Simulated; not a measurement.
# ZrS: energy over volume and magnetic moment

How does the energy of ZrS (Fm-3m, No. 225; 2 atoms in the cell) change over two coordinates at once? A grid of runs gives the map.

The COD entry's cell or inner coordinates are ideal or old and differ from later refinements, so a difference from it is no clean test against experiment.

Computed with an electronic-structure code (DFT PBE, scalar-relativistic, plane waves, PAW, unless a step's input says otherwise).

30 further runs of the same task are left out: 1 for a known fault of the program, 29 set aside as unsound or not needed. Runs told in other sessions of the task aren't counted.

### Step 1. The starting structure

The structure is cubic, space group Fm-3m (No. 225). The conventional cell has a = 5.229 Å, b = 5.229 Å, c = 5.229 Å, α = 90.00°, β = 90.00°, γ = 90.00°. Zr (site symmetry m-3m) is surrounded by 6 S at 2.61 Å. Around S (site symmetry m-3m) lie 6 Zr at 2.61 Å.

Coordinates:

```cif
data_structure
_symmetry_space_group_name_H-M 'P 1'
_symmetry_Int_Tables_number 1
_cell_length_a 3.6974
_cell_length_b 3.6974
_cell_length_c 3.6974
_cell_angle_alpha 60.000
_cell_angle_beta 60.000
_cell_angle_gamma 60.000
_cell_volume 35.74
loop_
_atom_site_label
_atom_site_type_symbol
_atom_site_fract_x
_atom_site_fract_y
_atom_site_fract_z
_atom_site_occupancy
Zr1 Zr 0.00000 0.00000 0.00000 1
S1 S 0.50000 0.50000 0.50000 1
```

This cell was relaxed beforehand with the same method: volume 17.87 Å³/atom, gap on the mesh none (metal).

### Step 2. Reference cell

The input, input.yaml:

```yaml
crystal:
  lattice:
    - [0.0, 2.6144917856, 2.6144917856]
    - [2.6144917856, 0.0, 2.6144917856]
    - [2.6144917856, 2.6144917856, 0.0]
  atoms:
    - { symbol: Zr, position: [0.0, 0.0, 0.0] }
    - { symbol: S, position: [0.5, 0.5, 0.5] }
basis:
  ecutwfc: 420
kpoints:
  mp_grid: { grid: [16, 16, 16] }
hamiltonian:
  xc: pbe
  pseudopotentials: { kind: paw, paw: { folder: soft_1 } }
scf:
  occupations: { method: gaussian, width: 0.15 }
output:
  forces: true
  stress: true
  eigenvalues: true
```

Launch:

```console
$ dft run input.yaml --threads 2 --pin off --max-ram 4096MiB --backend cpu --events-out ev --progress --plain --runs-dir out
```

Standard output, shortened:

```text
Warning: RAYON_NUM_THREADS=2 ignored (pool sized by the plan → 2); use --threads N
[...]
Pseudopotentials: kind: paw
Pseudopotential: Zr, paw, valence charge 12, recommended cutoff 420 eV (normal), <dir>
Pseudopotential: S, paw, valence charge 6, recommended cutoff 420 eV (normal), <dir>
Functional definition: PBE
[...]
Crystal: 2 atoms, lattice volume = 35.743 Å³
Basis set: ecut = 420 eV, 725 PW (Γ), exchange–correlation on 50×50×50 points (8 copies of the dense FFT grid, shifted against one another)
Bands: 13, of which v1, the nominal top of the filled ones, is band 9 counted from 1 (8 counted from 0)
Symmetry: 48 space group operations
Space group: Fm-3m (ITA 225), of the structure as read, at distance tolerance 3.3e-5 Å
k-points: 145 of 4096
[...]
SCF iter   1: F=—  HF=-5088.790331 eV  |F-HF|=—  |Δ(HF+E_count)|=         —  Δρ=2.79e-2  dr2=2.99e-1  ethr=3.10e-3  ⟨swp⟩=6.1  Hψ=26225  notcnv=0
[...]
SCF iter   7: F=-5088.716270 eV  HF=-5088.716270 eV  |F-HF|=1.04e-9  |Δ(HF+E_count)|=   1.81e-8  Δρ=3.76e-6  dr2=2.71e-9  ethr=5.56e-10  ⟨swp⟩=9.9  Hψ=12938  notcnv=0
[...]
SCF converged after 7 iterations
Free energy (F): -5088.716270 eV
[...]
E sigma→0 (E₀):  -5088.709188 eV
Entropy (-TS):   -0.014163 eV (-7.082 meV/atom)
Fermi energy:    14.799498 eV
[...]
--- Forces (eV/Å), atoms counted from 1 ---
  atom   1  Zr    -0.00000000     0.00000000     0.00000000
  atom   2  S      0.00000000    -0.00000000    -0.00000000
[...]
--- Stress (GPa, compression-positive) ---
       -0.049459       0.000000      -0.000000
        0.000000      -0.049459       0.000000
        0.000000       0.000000      -0.049459
  P = ⅓ Tr σ = -0.0495 GPa (-0.495 kbar)
--- Band table (eV; the first three rows and the last of 145) ---
  k-point 0: bands = ["-35.1938", "-13.1594", "-13.1594", "-13.1594", "-1.1339", "11.2316", "11.2316", "11.2316", "13.4151", "13.4151", "13.4151", "14.0974", "14.0974", "16.7421", "21.9893", "26.9837", "26.9837"]
[...]
```

It took 5 s on 2 threads of Arm Neoverse N1, shared host; peak memory 0.35 GiB.

### Step 3. Plan of the scan

The energy is mapped over volume and a fixed ferromagnetic moment.

First coordinate, volume per atom: 7 values from 14.65 to 21.09 Å³. Second coordinate, total spin moment of the cell, held fixed: 9 values from 0.000 to 1.000 μB.

Nothing else is relaxed (shape and fractional coordinates fixed). Points are written as (first, second).

Of the runs on the grid, 8 are shown in the steps below; the others differ only in the two coordinates.

### Step 4. Point (17.87 Å³, 0.250 μB)

input.yaml: that of step 2 with these lines changed.

```diff
@@ -6,3 +6,3 @@
   atoms:
-    - { symbol: Zr, position: [0.0, 0.0, 0.0] }
+    - { symbol: Zr, position: [0.0, 0.0, 0.0], spin: 0.25 }
     - { symbol: S, position: [0.5, 0.5, 0.5] }
@@ -17,2 +17,3 @@
   occupations: { method: gaussian, width: 0.15 }
+  lower_state_search: "off"
 output:
@@ -21 +22,6 @@
   eigenvalues: true
+  populations: true
+magnetization:
+  spin_polarized: true
+  initial_magnetization: 0.25
+  spin_locking: { lock_magnetization: hard }
```

Launch:

```console
$ dft run input.yaml --threads 2 --pin off --max-ram 4096MiB --backend cpu --events-out ev --progress --plain --runs-dir out
```

Standard output, shortened:

```text
Warning: output.stress: scf.convergence.dr2_threshold = 1e-7 eV (the SCF's general default) is looser than the 2e-10 eV advised for a printed stress (1e-10 eV for each atom of the cell: 2). What an SCF threshold leaves in a stress goes as its square root, and in the free energy as the [...]
Warning: RAYON_NUM_THREADS=2 ignored (pool sized by the plan → 2); use --threads N
[...]
Pseudopotentials: kind: paw
Pseudopotential: Zr, paw, valence charge 12, recommended cutoff 420 eV (normal), <dir>
Pseudopotential: S, paw, valence charge 6, recommended cutoff 420 eV (normal), <dir>
Functional definition: PBE
[...]
Crystal: 2 atoms, lattice volume = 35.743 Å³
Basis set: ecut = 420 eV, 725 PW (Γ), exchange–correlation on 50×50×50 points (8 copies of the dense FFT grid, shifted against one another)
Bands: 14, of which v1, the nominal top of the filled ones, is band 9 counted from 1 (8 counted from 0)
Symmetry: 48 space group operations
Space group: Fm-3m (ITA 225), of the structure as read, at distance tolerance 3.3e-5 Å
[...]
Absolute magnetization: 0.2500 μB (∫|ρ↑−ρ↓|, with the PAW one-centre terms)
Spin contamination: 0.0001 ħ² per cell (⟨S²⟩ above its minimum at these occupations)
Per-site moments (μB) at R_I (Å): [(0.1215502144211075, 1.07847786156), (0.023040071780114527, 1.07847786156)]
Free energy (F): -5088.700004 eV
[...]
E sigma→0 (E₀):  -5088.692392 eV
Entropy (-TS):   -0.015223 eV (-7.611 meV/atom)
Fermi energy:    14.784480 (↑ 14.912794, ↓ 14.656165) eV
[...]
--- Forces (eV/Å), atoms counted from 1 ---
  atom   1  Zr    -0.00000000     0.00000000    -0.00000000
  atom   2  S      0.00000000    -0.00000000     0.00000000
[...]
--- Stress (GPa, compression-positive) ---
        0.144225       0.000000       0.000000
        0.000000       0.144225      -0.000000
       -0.000000       0.000000       0.144225
  P = ⅓ Tr σ = 0.1442 GPa (1.442 kbar)
--- Band table (eV; the first three rows and the last of 290) ---
  k-point 0 ↑: bands = ["-35.2379", "-13.2130", "-13.2130", "-13.2130", "-1.1535", "11.2174", "11.2174", "11.2174", "13.3434", "13.3434", "13.3434", "14.0434", "14.0434", "16.6831"]
[...]
--- Löwdin populations: 2 sites ---
  site symbol       q [e]    m [muB]
     0     Zr     11.7278     0.2249
     1      S      6.1296     0.0103
  spilling = 0.007921 (of n_electrons = 18.000000)
```

It took 10 s on 2 threads of Arm Neoverse N1, shared host; peak memory 0.38 GiB.

### Step 5. Point (21.09 Å³, 0.625 μB)

The input, input.yaml:

```yaml
crystal:
  lattice:
    - [0.0, 2.7627725412, 2.7627725412]
    - [2.7627725412, 0.0, 2.7627725412]
    - [2.7627725412, 2.7627725412, 0.0]
  atoms:
    - { symbol: Zr, position: [0.0, 0.0, 0.0], spin: 0.625 }
    - { symbol: S, position: [0.5, 0.5, 0.5] }
basis:
  ecutwfc: 420
kpoints:
  mp_grid: { grid: [16, 16, 16] }
hamiltonian:
  xc: pbe
  pseudopotentials: { kind: paw, paw: { folder: soft_1 } }
scf:
  occupations: { method: gaussian, width: 0.15 }
  lower_state_search: "off"
output:
  forces: true
  stress: true
  eigenvalues: true
  populations: true
magnetization:
  spin_polarized: true
  initial_magnetization: 0.625
  spin_locking: { lock_magnetization: hard }
```

Launch:

```console
$ dft run input.yaml --threads 2 --pin off --max-ram 4096MiB --backend cpu --events-out ev --progress --plain --runs-dir out
```

Standard output, shortened:

```text
[...]
SCF converged after 8 iterations
Stability checked in part: among states of this total moment the steps that led to this state did not find it unstable. No probe was made; neither looks for a lower state of another moment (fixed_total_moment; see scf.lower_state_search)
Magnetization: 0.6250 μB (9.3125 up, 8.6875 down)
Absolute magnetization: 0.6250 μB (∫|ρ↑−ρ↓|, with the PAW one-centre terms)
Spin contamination: 0.0008 ħ² per cell (⟨S²⟩ above its minimum at these occupations)
Per-site moments (μB) at R_I (Å): [(0.3450952788840292, 1.139643673245), (0.0366609949409979, 1.139643673245)]
Free energy (F): -5088.298301 eV
[...]
E sigma→0 (E₀):  -5088.287984 eV
Entropy (-TS):   -0.020634 eV (-10.317 meV/atom)
Fermi energy:    12.202798 (↑ 12.397250, ↓ 12.008345) eV
[...]
--- Forces (eV/Å), atoms counted from 1 ---
  atom   1  Zr    -0.00000000    -0.00000000     0.00000000
  atom   2  S      0.00000000     0.00000000     0.00000000
[...]
--- Stress (GPa, compression-positive) ---
      -14.390920       0.000000      -0.000000
        0.000000     -14.390920      -0.000000
        0.000000      -0.000000     -14.390920
  P = ⅓ Tr σ = -14.3909 GPa (-143.909 kbar)
--- Band table (eV; the first three rows and the last of 290) ---
  k-point 0 ↑: bands = ["-38.1923", "-16.1682", "-16.1682", "-16.1682", "-2.9559", "8.7488", "8.7488", "8.7488", "11.0099", "11.0099", "11.0099", "11.5956", "11.5956", "12.8345"]
[...]
--- Löwdin populations: 2 sites ---
  site symbol       q [e]    m [muB]
     0     Zr     11.5738     0.5887
     1      S      6.3000     0.0090
  spilling = 0.007009 (of n_electrons = 18.000000)
```

Wall time 12 s (2 threads of Arm Neoverse N1, shared host); peak memory 0.4 GiB.

### Step 6. Point (15.73 Å³, 1.000 μB)

The input, input.yaml:

```yaml
crystal:
  lattice:
    - [0.0, 2.5054282053, 2.5054282053]
    - [2.5054282053, 0.0, 2.5054282053]
    - [2.5054282053, 2.5054282053, 0.0]
  atoms:
    - { symbol: Zr, position: [0.0, 0.0, 0.0], spin: 1.0 }
    - { symbol: S, position: [0.5, 0.5, 0.5] }
basis:
  ecutwfc: 420
kpoints:
  mp_grid: { grid: [16, 16, 16] }
hamiltonian:
  xc: pbe
  pseudopotentials: { kind: paw, paw: { folder: soft_1 } }
scf:
  occupations: { method: gaussian, width: 0.15 }
  lower_state_search: "off"
output:
  forces: true
  stress: true
  eigenvalues: true
  populations: true
magnetization:
  spin_polarized: true
  initial_magnetization: 1.0
  spin_locking: { lock_magnetization: hard }
```

Launch:

```console
$ dft run input.yaml --threads 2 --pin off --max-ram 4096MiB --backend cpu --events-out ev --progress --plain --runs-dir out
```

Standard output, shortened:

```text
Warning: output.stress: scf.convergence.dr2_threshold = 1e-7 eV (the SCF's general default) is looser than the 2e-10 eV advised for a printed stress (1e-10 eV for each atom of the cell: 2). What an SCF threshold leaves in a stress goes as its square root, and in the free energy as the [...]
Warning: RAYON_NUM_THREADS=2 ignored (pool sized by the plan → 2); use --threads N
[...]
Pseudopotentials: kind: paw
Pseudopotential: Zr, paw, valence charge 12, recommended cutoff 420 eV (normal), <dir>
Pseudopotential: S, paw, valence charge 6, recommended cutoff 420 eV (normal), <dir>
Functional definition: PBE
[...]
Crystal: 2 atoms, lattice volume = 31.454 Å³
Basis set: ecut = 420 eV, 609 PW (Γ), exchange–correlation on 48×48×48 points (8 copies of the dense FFT grid, shifted against one another)
Bands: 14, of which v1, the nominal top of the filled ones, is band 9 counted from 1 (8 counted from 0)
Symmetry: 48 space group operations
Space group: Fm-3m (ITA 225), of the structure as read, at distance tolerance 3.2e-5 Å
[...]
Spin contamination: 0.0009 ħ² per cell (⟨S²⟩ above its minimum at these occupations)
Per-site moments (μB) at R_I (Å): [(0.4302805849783988, 1.03348913468625), (0.11889047457342314, 1.03348913468625)]
Free energy (F): -5088.120724 eV
[...]
E sigma→0 (E₀):  -5088.114688 eV
Entropy (-TS):   -0.012073 eV (-6.037 meV/atom)
Fermi energy:    16.865099 (↑ 17.545681, ↓ 16.184517) eV
[...]
--- Forces (eV/Å), atoms counted from 1 ---
  atom   1  Zr    -0.00000000     0.00000000     0.00000000
  atom   2  S      0.00000000    -0.00000000     0.00000000
[...]
--- Stress (GPa, compression-positive) ---
       25.787742       0.000000       0.000000
        0.000000      25.787742       0.000000
        0.000000       0.000000      25.787742
  P = ⅓ Tr σ = 25.7877 GPa (257.877 kbar)
--- Band table (eV; the first three rows and the last of 290) ---
  k-point 0 ↑: bands = ["-32.7827", "-10.7954", "-10.7954", "-10.7954", "0.3762", "13.3541", "13.3541", "13.3541", "15.0594", "15.0594", "15.0594", "15.9570", "15.9570", "19.8834"]
[...]
--- Löwdin populations: 2 sites ---
  site symbol       q [e]    m [muB]
     0     Zr     11.8513     0.8606
     1      S      5.9863     0.0653
  spilling = 0.009018 (of n_electrons = 18.000000)
```

It took 8.8 s on 2 threads of Arm Neoverse N1, shared host; peak memory 0.36 GiB.

### Step 7. Grid point (15.73 Å³, 0.500 μB)

input.yaml: that of step 6 with these lines changed.

```diff
@@ -6,3 +6,3 @@
   atoms:
-    - { symbol: Zr, position: [0.0, 0.0, 0.0], spin: 1.0 }
+    - { symbol: Zr, position: [0.0, 0.0, 0.0], spin: 0.5 }
     - { symbol: S, position: [0.5, 0.5, 0.5] }
@@ -25,3 +25,3 @@
   spin_polarized: true
-  initial_magnetization: 1.0
+  initial_magnetization: 0.5
   spin_locking: { lock_magnetization: hard }
```

Launch:

```console
$ dft run input.yaml --threads 2 --pin off --max-ram 4096MiB --backend cpu --events-out ev --progress --plain --runs-dir out
```

Standard output, shortened:

```text
[...]
SCF converged after 8 iterations
Stability checked in part: among states of this total moment the steps that led to this state did not find it unstable. No probe was made; neither looks for a lower state of another moment (fixed_total_moment; see scf.lower_state_search)
Magnetization: 0.5000 μB (9.2500 up, 8.7500 down)
Absolute magnetization: 0.5000 μB (∫|ρ↑−ρ↓|, with the PAW one-centre terms)
Spin contamination: 0.0003 ħ² per cell (⟨S²⟩ above its minimum at these occupations)
Per-site moments (μB) at R_I (Å): [(0.21771490470170843, 1.03348913468625), (0.058791415855345856, 1.03348913468625)]
Free energy (F): -5088.363541 eV
[...]
E sigma→0 (E₀):  -5088.356426 eV
Entropy (-TS):   -0.014230 eV (-7.115 meV/atom)
Fermi energy:    16.942401 (↑ 17.262163, ↓ 16.622639) eV
[...]
--- Forces (eV/Å), atoms counted from 1 ---
  atom   1  Zr    -0.00000000     0.00000000     0.00000000
  atom   2  S      0.00000000     0.00000000     0.00000000
[...]
--- Stress (GPa, compression-positive) ---
       23.446447       0.000000       0.000000
        0.000000      23.446447       0.000000
        0.000000       0.000000      23.446447
  P = ⅓ Tr σ = 23.4464 GPa (234.464 kbar)
--- Band table (eV; the first three rows and the last of 290) ---
  k-point 0 ↑: bands = ["-32.7686", "-10.7576", "-10.7576", "-10.7576", "0.4278", "13.3947", "13.3947", "13.3947", "15.1740", "15.1740", "15.1740", "16.0311", "16.0311", "19.9993"]
[...]
--- Löwdin populations: 2 sites ---
  site symbol       q [e]    m [muB]
     0     Zr     11.8580     0.4320
     1      S      5.9836     0.0314
  spilling = 0.008802 (of n_electrons = 18.000000)
```

It took 8.8 s on 2 threads of Arm Neoverse N1, shared host; peak memory 0.36 GiB.

### Step 8. Point (20.02 Å³, 0.500 μB)

input.yaml: that of step 7 with these lines changed.

```diff
@@ -2,5 +2,5 @@
   lattice:
-    - [0.0, 2.5054282053, 2.5054282053]
-    - [2.5054282053, 0.0, 2.5054282053]
-    - [2.5054282053, 2.5054282053, 0.0]
+    - [0.0, 2.7151412684, 2.7151412684]
+    - [2.7151412684, 0.0, 2.7151412684]
+    - [2.7151412684, 2.7151412684, 0.0]
   atoms:
```

Launch:

```console
$ dft run input.yaml --threads 2 --pin off --max-ram 4096MiB --backend cpu --events-out ev --progress --plain --runs-dir out
```

Standard output, shortened:

```text
[...]
SCF converged after 8 iterations
Stability checked in part: among states of this total moment the steps that led to this state did not find it unstable. No probe was made; neither looks for a lower state of another moment (fixed_total_moment; see scf.lower_state_search)
Magnetization: 0.5000 μB (9.2500 up, 8.7500 down)
Absolute magnetization: 0.5000 μB (∫|ρ↑−ρ↓|, with the PAW one-centre terms)
Spin contamination: 0.0005 ħ² per cell (⟨S²⟩ above its minimum at these occupations)
Per-site moments (μB) at R_I (Å): [(0.2661177450002422, 1.1199957732149999), (0.03439494574578971, 1.1199957732149999)]
Free energy (F): -5088.494492 eV
[...]
E sigma→0 (E₀):  -5088.484901 eV
Entropy (-TS):   -0.019183 eV (-9.591 meV/atom)
Fermi energy:    12.980795 (↑ 13.166416, ↓ 12.795175) eV
[...]
--- Forces (eV/Å), atoms counted from 1 ---
  atom   1  Zr    -0.00000000     0.00000000    -0.00000000
  atom   2  S      0.00000000     0.00000000     0.00000000
[...]
--- Stress (GPa, compression-positive) ---
      -11.162566       0.000000      -0.000000
        0.000000     -11.162566       0.000000
       -0.000000       0.000000     -11.162566
  P = ⅓ Tr σ = -11.1626 GPa (-111.626 kbar)
--- Band table (eV; the first three rows and the last of 290) ---
  k-point 0 ↑: bands = ["-37.3017", "-15.2770", "-15.2770", "-15.2770", "-2.4216", "9.4807", "9.4807", "9.4807", "11.7213", "11.7213", "11.7213", "12.3375", "12.3375", "13.9782"]
[...]
--- Löwdin populations: 2 sites ---
  site symbol       q [e]    m [muB]
     0     Zr     11.6201     0.4649
     1      S      6.2487     0.0110
  spilling = 0.007290 (of n_electrons = 18.000000)
```

It took 11 s on 2 threads of Arm Neoverse N1, shared host; peak memory 0.39 GiB.

### Step 9. Grid point (15.73 Å³, 0.125 μB)

The input, input.yaml:

```yaml
crystal:
  lattice:
    - [0.0, 2.5054282053, 2.5054282053]
    - [2.5054282053, 0.0, 2.5054282053]
    - [2.5054282053, 2.5054282053, 0.0]
  atoms:
    - { symbol: Zr, position: [0.0, 0.0, 0.0], spin: 0.125 }
    - { symbol: S, position: [0.5, 0.5, 0.5] }
basis:
  ecutwfc: 420
kpoints:
  mp_grid: { grid: [16, 16, 16] }
hamiltonian:
  xc: pbe
  pseudopotentials: { kind: paw, paw: { folder: soft_1 } }
scf:
  occupations: { method: gaussian, width: 0.15 }
  lower_state_search: "off"
output:
  forces: true
  stress: true
  eigenvalues: true
  populations: true
magnetization:
  spin_polarized: true
  initial_magnetization: 0.125
  spin_locking: { lock_magnetization: hard }
```

Launch:

```console
$ dft run input.yaml --threads 2 --pin off --max-ram 4096MiB --backend cpu --events-out ev --progress --plain --runs-dir out
```

Standard output, shortened:

```text
Warning: output.stress: scf.convergence.dr2_threshold = 1e-7 eV (the SCF's general default) is looser than the 2e-10 eV advised for a printed stress (1e-10 eV for each atom of the cell: 2). What an SCF threshold leaves in a stress goes as its square root, and in the free energy as the [...]
Warning: RAYON_NUM_THREADS=2 ignored (pool sized by the plan → 2); use --threads N
[...]
Pseudopotentials: kind: paw
Pseudopotential: Zr, paw, valence charge 12, recommended cutoff 420 eV (normal), <dir>
Pseudopotential: S, paw, valence charge 6, recommended cutoff 420 eV (normal), <dir>
Functional definition: PBE
[...]
Crystal: 2 atoms, lattice volume = 31.454 Å³
Basis set: ecut = 420 eV, 609 PW (Γ), exchange–correlation on 48×48×48 points (8 copies of the dense FFT grid, shifted against one another)
Bands: 14, of which v1, the nominal top of the filled ones, is band 9 counted from 1 (8 counted from 0)
Symmetry: 48 space group operations
Space group: Fm-3m (ITA 225), of the structure as read, at distance tolerance 3.2e-5 Å
[...]
Spin contamination: 0.0000 ħ² per cell (⟨S²⟩ above its minimum at these occupations)
Per-site moments (μB) at R_I (Å): [(0.05396610960949078, 1.03348913468625), (0.015244761383528241, 1.03348913468625)]
Free energy (F): -5088.441897 eV
[...]
E sigma→0 (E₀):  -5088.435832 eV
Entropy (-TS):   -0.012130 eV (-6.065 meV/atom)
Fermi energy:    16.989342 (↑ 17.080460, ↓ 16.898225) eV
[...]
--- Forces (eV/Å), atoms counted from 1 ---
  atom   1  Zr    -0.00000000     0.00000000     0.00000000
  atom   2  S      0.00000000    -0.00000000    -0.00000000
[...]
--- Stress (GPa, compression-positive) ---
       22.662193       0.000000      -0.000000
        0.000000      22.662193      -0.000000
        0.000000       0.000000      22.662193
  P = ⅓ Tr σ = 22.6622 GPa (226.622 kbar)
--- Band table (eV; the first three rows and the last of 290) ---
  k-point 0 ↑: bands = ["-32.7206", "-10.6947", "-10.6947", "-10.6947", "0.4675", "13.4260", "13.4260", "13.4260", "15.2737", "15.2737", "15.2737", "16.1051", "16.1051", "20.0882"]
[...]
--- Löwdin populations: 2 sites ---
  site symbol       q [e]    m [muB]
     0     Zr     11.8614     0.1071
     1      S      5.9816     0.0088
  spilling = 0.008719 (of n_electrons = 18.000000)
```

Run time: 8.5 s. Hardware: 2 threads of Arm Neoverse N1, shared host; peak memory 0.36 GiB.

[end of part 1 of 2]
